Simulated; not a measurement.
# GdNi (Cmcm): the volume at zero pressure, part 2 of 4

Where does the pressure of GdNi (Cmcm) vanish?

DFT r²SCAN, scalar-relativistic, plane waves, PAW. Earlier steps stand in the parts before.

**3. Another level, run 2**

input.yaml

```yaml
crystal:
  lattice:
    - [1.9219191881, -5.1946963773, 0.0]
    - [1.9219191881, 5.1946963773, 0.0]
    - [0.0, 0.0, 4.1514975762]
  atoms:
    - { symbol: Gd, position: [0.8609860093, 0.1390139907, 0.25], spin: 7.0 }
    - { symbol: Gd, position: [0.1390139907, 0.8609860093, 0.75], spin: 7.0 }
    - { symbol: Ni, position: [0.5704175169, 0.4295824831, 0.25], spin: 0.8 }
    - { symbol: Ni, position: [0.4295824831, 0.5704175169, 0.75], spin: 0.8 }
basis:
  ecutwfc: 500
  ecutrho_ratio: 4
kpoints:
  mp_grid: { grid: [12, 12, 10] }
hamiltonian:
  xc: r2scan
scf:
  occupations: { method: gaussian, width: 0.05 }
output:
  forces: true
  stress: true
  eigenvalues: true
  populations: true
magnetization:
  spin_polarized: true
relax:
  f_tol: 0.02
  max_steps: 40
  cell: { stress_tol: 0.2, fix: [volume] }
```

Run with:

```console
dft run input.yaml --threads 4 --pin off --max-ram 10240MiB --backend cpu --events-out ev --progress --plain --runs-dir out
```

Log:

```text
Warning: RAYON_NUM_THREADS=4 ignored (pool sized by the plan → 4); use --threads N
Gd: projections on atomic orbitals take those of the free atom [Kr 4d10] 4f7 5s2 5p6 5d1 6s2, of charge +0.00 (hamiltonian.pseudopotentials.projection_atoms); the dataset's partial waves leave at most 2.5e-4 of an orbital's norm unspanned inside its sphere
Engine: dft, x86_64-unknown-linux-gnu
Pseudopotentials: kind: paw
Pseudopotential: Gd, paw, valence charge 18, recommended cutoff 500 eV (meta_gga), Gd.paw
Pseudopotential: Ni, paw, valence charge 18, recommended cutoff 500 eV (meta_gga), Ni.paw
Functional definition: r2SCAN
  parameter k0 = 0.174
  parameter k1 = 0.065
  parameter a1 = 4.9479
  exchange = r2scan_x(k0 = k0, k1 = k1, a1 = a1)
  correlation = r2scan_c
Crystal: 4 atoms, lattice volume = 82.895 Å³
Basis set: ecut = 500 eV, 2095 PW (Γ), exchange–correlation on 180×180×128 points (64 copies of the dense FFT grid, shifted against one another)
Bands: 53, of which v1, the nominal top of the filled ones, is band 36 counted from 1 (35 counted from 0)
Symmetry: 8 space group operations
Space group: Cmcm (ITA 63), of the structure as read, at distance tolerance 4.4e-5 Å
Magnetic group: BNS 63.457 (UNI 555), of the structure as read, at distance tolerance 4.4e-5 Å
k-points: 258 of 1440
Non-local potential: Gd, projectors of the file, l = 0: 3, l = 1: 2, l = 2: 2, l = 3: 3
Non-local potential: Ni, projectors of the file, l = 0: 3, l = 1: 2, l = 2: 3, l = 3: 1
PAW form: soft (Blöchl's): semilocal exchange-correlation on the pseudo side does not see the compensation charge
PAW frozen core: Gd, regenerated for the run's functional (the file was generated under x = pbe(κ = 0.804, μ = 0.2195149727645171), c = pbe(β = 0.06672455060314922))
PAW frozen core: Ni, regenerated for the run's functional (the file was generated under x = pbe(κ = 0.804, μ = 0.2195149727645171), c = pbe(β = 0.06672455060314922))
PAW one-centre angular grid: Gd, 2702 points (default); XC on 224 Gauss nodes
PAW one-centre angular grid: Ni, 590 points (default); XC on 160 Gauss nodes
Initial density: superposition of atomic densities (chi_scale 0.1, normalization cell)
Starting moments: Σ|m| = 15.6 μB on 4 of 4 sites
Initial wavefunctions: pseudopotential atomic-orbital guess
Functional: x = r2scan, c = r2scan; τ floored in thin density (d = 2e-4 eV/Å³)
SCF iter   1: F=—  HF=-30379.363893 eV  |F-HF|=—  |Δ(HF+E_count)|=         —  Δρ=5.66e-2 (↑1.45e-2 ↓5.66e-2)  dr2=4.47e0  dr2_τ=4.33e-2  dr2_m=6.92e-1  M=15.132 μB ∫|m|=15.137 μB  β_m=1.00  ethr=3.10e-3  ⟨swp⟩=5.8  Hψ=98721  notcnv=0  defer=12
Mixer restart at iter 1: flushing history
preconditioner: auto → Kerker (q_TF=auto, 2.665 Å⁻¹)  [metal: Δε(μ)=0.004 eV  Ē_g=10.039 eV  σ=0.050 eV  W_gap=0.05  n_scr=26 (ndim 8)  ℏωp=29.4 eV  f_vac=0.000  D(μ)=2.96/eV (n_scr^D=26)]
spin=Collinear: Kerker preconditioning applied to the charge; magnetization (m = ρ↑ − ρ↓) channel mixes plain (no charge-response kernel on spin).
SCF iter   2: F=—  HF=-30381.530495 eV  |F-HF|=—  |Δ(HF+E_count)|=    2.17e0  Δρ=3.20e-2 (↑1.69e-2 ↓3.20e-2)  dr2=3.70e0  dr2_τ=5.68e-3  dr2_m=5.89e-2  M=14.943 μB ∫|m|=14.978 μB  β_m=1.00  ethr=3.10e-3  ⟨swp⟩=3.0  Hψ=52103  notcnv=0  defer=2191  κ⁻¹=1.0e0(r=1)
SCF iter   3: F=—  HF=-30383.719823 eV  |F-HF|=—  |Δ(HF+E_count)|=    2.19e0  Δρ=1.88e-2 (↑1.48e-2 ↓1.88e-2)  dr2=2.22e0  dr2_τ=3.66e-3  dr2_m=2.21e-2  M=14.792 μB ∫|m|=14.851 μB  β_m=1.00  ethr=3.10e-3  ⟨swp⟩=3.5  Hψ=56224  notcnv=0  defer=2201  κ⁻¹=2.0e-1(r=2)
SCF iter   4: F=—  HF=-30382.550088 eV  |F-HF|=—  |Δ(HF+E_count)|=    1.17e0  Δρ=1.69e-2 (↑1.19e-2 ↓1.69e-2)  dr2=2.48e-1  dr2_τ=2.77e-3  dr2_m=2.68e-2  M=14.792 μB ∫|m|=14.843 μB  β_m=1.00  ethr=3.08e-3  ⟨swp⟩=3.1  Hψ=58497  notcnv=0  defer=2243  κ⁻¹=1.1e-2(r=3)
SCF iter   5: F=—  HF=-30383.960358 eV  |F-HF|=—  |Δ(HF+E_count)|=         —  Δρ=1.43e-2 (↑1.43e-2 ↓8.97e-3)  dr2=8.81e-2  dr2_τ=1.10e-3  dr2_m=8.88e-2  M=14.869 μB ∫|m|=15.081 μB  β_m=1.00  ethr=3.44e-4  ⟨swp⟩=3.1  Hψ=62478  notcnv=0  defer=2211
Mixer restart at iter 5: flushing history
SCF iter   6: F=—  HF=-30383.976151 eV  |F-HF|=—  |Δ(HF+E_count)|=   1.58e-2  Δρ=9.32e-3 (↑9.32e-3 ↓4.58e-3)  dr2=7.77e-2  dr2_τ=6.29e-4  dr2_m=5.83e-3  M=14.875 μB ∫|m|=15.202 μB  β_m=1.00  ethr=1.22e-4  ⟨swp⟩=2.1  Hψ=54677  notcnv=0  defer=2182  κ⁻¹=1.0e0(r=1)
SCF iter   7: F=—  HF=-30384.088174 eV  |F-HF|=—  |Δ(HF+E_count)|=   1.12e-1  Δρ=7.20e-3 (↑7.20e-3 ↓3.65e-3)  dr2=5.04e-2  dr2_τ=3.69e-4  dr2_m=3.04e-3  M=14.879 μB ∫|m|=15.289 μB  β_m=1.00  ethr=1.08e-4  ⟨swp⟩=2.0  Hψ=36628  notcnv=0  defer=2182  κ⁻¹=5.0e-2(r=2)
SCF iter   8: F=—  HF=-30384.279636 eV  |F-HF|=—  |Δ(HF+E_count)|=   1.91e-1  Δρ=4.10e-3 (↑4.10e-3 ↓2.03e-3)  dr2=3.11e-2  dr2_τ=6.28e-5  dr2_m=1.08e-3  M=14.875 μB ∫|m|=15.526 μB  β_m=1.00  ethr=7.00e-5  ⟨swp⟩=2.5  Hψ=53064  notcnv=0  defer=2182  κ⁻¹=4.0e-3(r=3)
SCF iter   9: F=—  HF=-30384.266979 eV  |F-HF|=—  |Δ(HF+E_count)|=   1.27e-2  Δρ=5.01e-3 (↑5.01e-3 ↓2.46e-3)  dr2=4.24e-2  dr2_τ=9.06e-5  dr2_m=1.62e-3  M=14.879 μB ∫|m|=15.500 μB  β_m=1.00  ethr=4.32e-5  ⟨swp⟩=1.1  Hψ=29431  notcnv=0  defer=2182  κ⁻¹=2.2e-3(r=4)
SCF iter  10: F=—  HF=-30384.301714 eV  |F-HF|=—  |Δ(HF+E_count)|=   3.47e-2  Δρ=5.61e-4 (↑4.61e-4 ↓5.61e-4)  dr2=4.42e-4  dr2_τ=5.37e-6  dr2_m=6.47e-5  M=14.861 μB ∫|m|=15.586 μB  β_m=1.00  ethr=4.32e-5  ⟨swp⟩=2.0  Hψ=46097  notcnv=0  defer=2191  κ⁻¹=4.6e-5(r=5)
SCF iter  11: F=—  HF=-30384.305811 eV  |F-HF|=—  |Δ(HF+E_count)|=   4.10e-3  Δρ=5.81e-4 (↑2.47e-4 ↓5.81e-4)  dr2=3.19e-4  dr2_τ=1.09e-6  dr2_m=3.83e-5  M=14.859 μB ∫|m|=15.622 μB  β_m=1.00  ethr=6.14e-7  ⟨swp⟩=2.1  Hψ=49525  notcnv=0  defer=2158  κ⁻¹=3.4e-5(r=6)
SCF iter  12: F=—  HF=-30384.306963 eV  |F-HF|=—  |Δ(HF+E_count)|=   1.15e-3  Δρ=5.63e-4 (↑5.63e-4 ↓5.22e-4)  dr2=7.92e-4  dr2_τ=1.40e-6  dr2_m=7.74e-7  M=14.859 μB ∫|m|=15.654 μB  β_m=1.00  ethr=4.43e-7  ⟨swp⟩=2.0  Hψ=45959  notcnv=0  defer=2158  κ⁻¹=3.3e-5(r=7)
SCF iter  13: F=—  HF=-30384.307092 eV  |F-HF|=—  |Δ(HF+E_count)|=   1.30e-4  Δρ=2.76e-4 (↑2.76e-4 ↓2.68e-4)  dr2=1.49e-4  dr2_τ=1.58e-7  dr2_m=3.73e-7  M=14.862 μB ∫|m|=15.676 μB  β_m=1.00  ethr=4.43e-7  ⟨swp⟩=2.0  Hψ=46311  notcnv=0  defer=2158  κ⁻¹=2.0e-5(r=8)
SCF iter  14: F=—  HF=-30384.307120 eV  |F-HF|=—  |Δ(HF+E_count)|=   2.72e-5  Δρ=2.16e-4 (↑2.01e-4 ↓2.16e-4)  dr2=9.25e-5  dr2_τ=7.21e-8  dr2_m=1.06e-7  M=14.861 μB ∫|m|=15.677 μB  β_m=1.00  ethr=2.07e-7  ⟨swp⟩=1.0  Hψ=27429  notcnv=0  defer=2158  κ⁻¹=1.7e-5(r=8)
SCF iter  15: F=—  HF=-30384.307128 eV  |F-HF|=—  |Δ(HF+E_count)|=   8.08e-6  Δρ=1.40e-4 (↑1.40e-4 ↓1.08e-4)  dr2=4.34e-5  dr2_τ=6.89e-8  dr2_m=2.24e-7  M=14.861 μB ∫|m|=15.676 μB  β_m=1.00  ethr=1.28e-7  ⟨swp⟩=2.1  Hψ=36168  notcnv=0  defer=2158  κ⁻¹=3.1e-6(r=8)
SCF iter  16: F=—  HF=-30384.307125 eV  |F-HF|=—  |Δ(HF+E_count)|=   2.31e-6  Δρ=9.38e-5 (↑9.38e-5 ↓6.83e-5)  dr2=1.49e-5  dr2_τ=2.44e-8  dr2_m=1.43e-7  M=14.861 μB ∫|m|=15.674 μB  β_m=1.00  ethr=6.03e-8  ⟨swp⟩=2.0  Hψ=35244  notcnv=0  defer=2158  κ⁻¹=3.7e-6(r=8)
SCF iter  17: F=—  HF=-30384.307136 eV  |F-HF|=—  |Δ(HF+E_count)|=   1.09e-5  Δρ=2.60e-5 (↑2.60e-5 ↓1.53e-5)  dr2=1.92e-7  dr2_τ=4.25e-9  dr2_m=2.84e-7  M=14.861 μB ∫|m|=15.675 μB  β_m=1.00  ethr=2.07e-8  ⟨swp⟩=2.0  Hψ=35472  notcnv=0  defer=2157  κ⁻¹=3.4e-6(r=8)
SCF iter  18: F=—  HF=-30384.307137 eV  |F-HF|=—  |Δ(HF+E_count)|=   8.82e-7  Δρ=4.12e-5 (↑4.12e-5 ↓1.20e-5)  dr2=1.63e-6  dr2_τ=2.58e-9  dr2_m=1.74e-7  M=14.861 μB ∫|m|=15.674 μB  β_m=1.00  ethr=2.67e-10  ⟨swp⟩=2.1  Hψ=46097  notcnv=0  defer=2157  κ⁻¹=7.2e-6(r=8)
SCF iter  19: F=—  HF=-30384.307138 eV  |F-HF|=—  |Δ(HF+E_count)|=   8.18e-7  Δρ=2.87e-5 (↑2.87e-5 ↓1.20e-5)  dr2=1.06e-6  dr2_τ=1.75e-9  dr2_m=5.46e-8  M=14.861 μB ∫|m|=15.673 μB  β_m=1.00  ethr=2.67e-10  ⟨swp⟩=2.0  Hψ=43400  notcnv=0  defer=2157  κ⁻¹=9.5e-7(r=8)
SCF iter  20: F=—  HF=-30384.307138 eV  |F-HF|=—  |Δ(HF+E_count)|=   4.94e-7  Δρ=5.81e-6 (↑5.81e-6 ↓1.95e-6)  dr2=3.65e-8  dr2_τ=8.23e-11  dr2_m=4.34e-9  M=14.861 μB ∫|m|=15.672 μB  β_m=1.00  ethr=2.67e-10  ⟨swp⟩=2.0  Hψ=45452  notcnv=0  defer=2157  κ⁻¹=3.6e-7(r=8)
SCF iter  21: F=—  HF=-30384.307139 eV  |F-HF|=—  |Δ(HF+E_count)|=   3.17e-7  Δρ=8.37e-7 (↑6.36e-7 ↓8.37e-7)  dr2=5.68e-10  dr2_τ=3.34e-11  dr2_m=1.58e-10  M=14.861 μB ∫|m|=15.672 μB  β_m=1.00  ethr=5.08e-11  ⟨swp⟩=2.0  Hψ=45946  notcnv=0  defer=2157  κ⁻¹=2.0e-6(r=8)
SCF iter  22: F=-30384.307139 eV  HF=-30384.307139 eV  |F-HF|=1.46e-8  |Δ(HF+E_count)|=   6.74e-8  Δρ=3.33e-6 (↑3.33e-6 ↓3.07e-6)  dr2=3.08e-8  dr2_τ=4.99e-11  dr2_m=3.35e-11  M=14.861 μB ∫|m|=15.672 μB  ethr=1.00e-12  ⟨swp⟩=10.3  Hψ=118525  notcnv=0
SCF 1 converged in 22 iterations: F = -30384.307139 eV  dr2 = 3.08e-8
relax step   1: F+E_penalty+E_count = -30384.30713884 eV  Δ(F+E_penalty+E_count) = +0.000e0 eV  max|allowed force component| = 1.018e-1 eV/Å  Δτ_max = 0.0000 Å  P = -1.465 GPa  Ω = 82.895 Å³  fix = [volume]  reactions: volume -1.465 GPa  (22 SCF iters, dr2 threshold 1.00e-7 eV, accepted)
[... 20 lines left out ...]
relax step   2: F+E_penalty+E_count = -30384.30917367 eV  Δ(F+E_penalty+E_count) = -2.035e-3 eV  max|allowed force component| = 1.553e-1 eV/Å  Δτ_max = 0.0186 Å  P = -1.541 GPa  Ω = 82.895 Å³  energy of the carried Pulay correction = +5.402e-17 eV  fix = [volume]  reactions: volume -1.541 GPa  (11 SCF iters, dr2 threshold 4.00e-7 eV, accepted)
[... 19 lines left out ...]
relax step   3: F+E_penalty+E_count = -30384.31124626 eV  Δ(F+E_penalty+E_count) = -2.073e-3 eV  max|allowed force component| = 6.734e-2 eV/Å  Δτ_max = 0.0283 Å  P = -1.151 GPa  Ω = 82.895 Å³  energy of the carried Pulay correction = +3.602e-17 eV  fix = [volume]  reactions: volume -1.151 GPa  (13 SCF iters, dr2 threshold 4.00e-7 eV, accepted)
[... 18 lines left out ...]
relax step   4: F+E_penalty+E_count = -30384.31222537 eV  Δ(F+E_penalty+E_count) = -9.791e-4 eV  max|allowed force component| = 3.439e-3 eV/Å  Δτ_max = 0.0093 Å  P = -1.304 GPa  Ω = 82.895 Å³  fix = [volume]  reactions: volume -1.304 GPa  (13 SCF iters, dr2 threshold 2.83e-7 eV, accepted)
[... 14 lines left out ...]
relax step   5: F+E_penalty+E_count = -30384.31224543 eV  Δ(F+E_penalty+E_count) = -2.006e-5 eV  max|allowed force component| = 3.407e-3 eV/Å  Δτ_max = 0.0000 Å  P = -1.304 GPa  Ω = 82.895 Å³  fix = [volume]  reactions: volume -1.304 GPa  stress off target by 1.98e-2 GPa on what of the cell is left free  SCF on the basis re-selected at this cell (its energy is not comparable with the rows above)  (8 SCF iters)
basis re-selected at this cell: Δ(F+E_penalty+E_count) = -2.006e-5 eV, ΔP = +0.000 GPa vs the last step (what re-selecting the basis moved, of the pressure what is left beyond the Pulay correction that the steps carried, after the strain that the cell walked since its last selection, with what the two solves' SCF thresholds leave and, on support functions, any second-order correction that the steps lacked; it is no measure of the basis error at this ecutwfc). This SCF's stress stands 1.98e-2 GPa from its target on what of the cell is left free (relax.cell.stress_tol is 2.00e-1 GPa) and its largest allowed force component is 3.41e-3 eV/Å (relax.f_tol is 2.00e-2 eV/Å): within both
SCF converged after 8 iterations
Stability not checked: this state was not tested for a lower state beside it, because the mixer in use, unlike msr1, does not test its closes by its own steps (another_mixer; see scf.mixing.algorithm and scf.lower_state_search)
Magnetization: 14.9024 μB (43.4512 up, 28.5488 down)
Absolute magnetization: 15.6843 μB (∫|ρ↑−ρ↓|, with the PAW one-centre terms)
Spin contamination: 0.1558 ħ² per cell (⟨S²⟩ above its minimum at these occupations)
Per-site moments (μB) at R_I (Å): [(7.165953845529734, 1.1877070428727075), (7.165953845529736, 1.1877070428727075), (-0.17661888279112173, 1.0435720001070692), (-0.17661888279112092, 1.0435720001070692)]
Free energy (F): -30384.312245 eV
Harris-Foulkes:  -30384.312245 eV  (|F-HF|=1.78e-10)
Internal energy: -30384.309247 eV  (E = F + TS)
E sigma→0 (E₀):  -30384.310746 eV
Entropy (-TS):   -0.002999 eV (-0.750 meV/atom)
Fermi energy:    14.582326 eV
--- Per-component energies (eV) ---
  E_band       = -734.655800
  E_kinetic    = 1377.324842
  E_local      = -12657.076366  (includes V_loc(G=0)·N_el)
  E_nonlocal   = 1853.909259
  E_hartree    = 5383.579704
  E_xc         = -608.808319
  E_vxc        = -800.745177  (∫ρ·V_xc dr)
  E_paw        = -16230.570892  (= ΣΔE_a)
  E_vpaw       = -1323.765336  (= ΣTr[D̂ρ^β])
  E_aug_tail   = 0.000461  (compensation charges beyond the density's cutoff)
  E_vtau       = 48.537915  (kinetic-family band-sum trace: ∫τ·v_τ [+ j·A + Jᵃ·Aᵃ] dr)
  E_ewald      = -9502.746449
  E_core_change = 0.078513  (= ΣΔE_core)
  E_smearing   = -0.002999  (= −TS)
  E_closure    = 0.000000  (closes the sum)
  Σ components = -30384.312245   (vs F -30384.312245, Δ=0.00e0)
--- Forces (eV/Å), atoms counted from 1 ---
  atom   1  Gd     0.00000000    -0.00024958     0.00000000
  atom   2  Gd     0.00000000     0.00024958    -0.00000000
  atom   3  Ni     0.00000000     0.00340662    -0.00000000
  atom   4  Ni     0.00000000    -0.00340662     0.00000000
  max |Σ_I F_I| component: 0.00e0 eV/Å
--- Stress (GPa, compression-positive) ---
       -1.290777       0.000000       0.000000
        0.000000      -1.297226      -0.000000
        0.000000      -0.000000      -1.323681
  P = ⅓ Tr σ = -1.3039 GPa (-13.039 kbar)
--- Band table (eV; the first three rows and the last of 516) ---
  k-point 0 ↑: bands = ["-91.8236", "-91.8140", "-50.7823", "-50.7576", "-50.7562", "-50.7476", "-50.7300", "-50.7152", "-32.2111", "-32.1502", "-9.2392", "-9.0547", "-8.8688", "-8.7846", "-8.7780", "-8.7516", "7.6823", "9.3135", "9.3285", "9.3406", "9.3417", "9.3431", "9.3524", "9.3678", "9.3706", "9.3798", "9.3946", "9.4006", "9.4039", "9.4088", "9.4190", "11.0077", "11.4749", "11.8635", "12.0803", "12.2218", "12.7306", "13.1503", "13.1660", "13.2334", "13.3359", "13.5991", "15.2737", "15.4070", "15.5160", "16.4273", "16.5128", "16.8709", "17.7431", "18.1819", "18.8069", "19.3495", "19.8656"]
[... 3 lines left out ...]
--- Relaxed structure (4 steps of the walk, 4 accepted, 1 SCFs on fresh bases) ---
  F+E_penalty+E_count = -30384.31224543 eV   max|allowed force component| = 3.407e-3 eV/Å   (the final SCF, on the basis selected at the relaxed cell)
  cell:  # Å, volume = 82.8953 Å³
    - [1.8960265639693519, -5.235727078073277, 0.0]
    - [1.8960265639693519, 5.235727078073277, 0.0]
    - [0.0, 0.0, 4.175213253365161]
  atoms:
    - { symbol: Gd, position: [0.8613022853921702, 0.13869771460782976, 0.25] }
    - { symbol: Gd, position: [0.13869771460782976, 0.8613022853921702, 0.75] }
    - { symbol: Ni, position: [0.5682349164102845, 0.4317650835897156, 0.25] }
    - { symbol: Ni, position: [0.4317650835897156, 0.5682349164102845, 0.75] }
--- Löwdin populations: 4 sites ---
  site symbol       q [e]    m [muB]
     0     Gd     18.0100     7.6012
     1     Gd     18.0100     7.6012
     2     Ni     17.7991    -0.1995
     3     Ni     17.7991    -0.1995
  spilling = 0.005304 (of n_electrons = 72.000000)
```

Run time: 7.3 min. Hardware: 4 threads of Intel Xeon Platinum 8488C (Sapphire Rapids), shared host; peak memory 2.3 GiB.

How the relaxation went:

```
step  energy from step 1 (meV/atom)  largest force component (eV/Å)  pressure (GPa)  volume (Å³/atom)
   1                            0.0                           0.102           -1.47            20.724
   2                           -0.5                           0.155           -1.54            20.724
   3                           -1.0                           0.067           -1.15            20.724
   4                           -1.3                           0.003           -1.30            20.724
   5                           -1.3                           0.003           -1.30            20.724
```

Step 1 is the start. Step 5 repeats the geometry before it on a plane-wave basis chosen anew for the final cell, which leaves the energy as it was.

Read off: volume 20.724 Å³/atom, pressure -1.30 GPa, metallic, moments in the atoms' spheres Gd 7.17; Ni -0.18 μB.

(Part 2 of 4 ends here.)
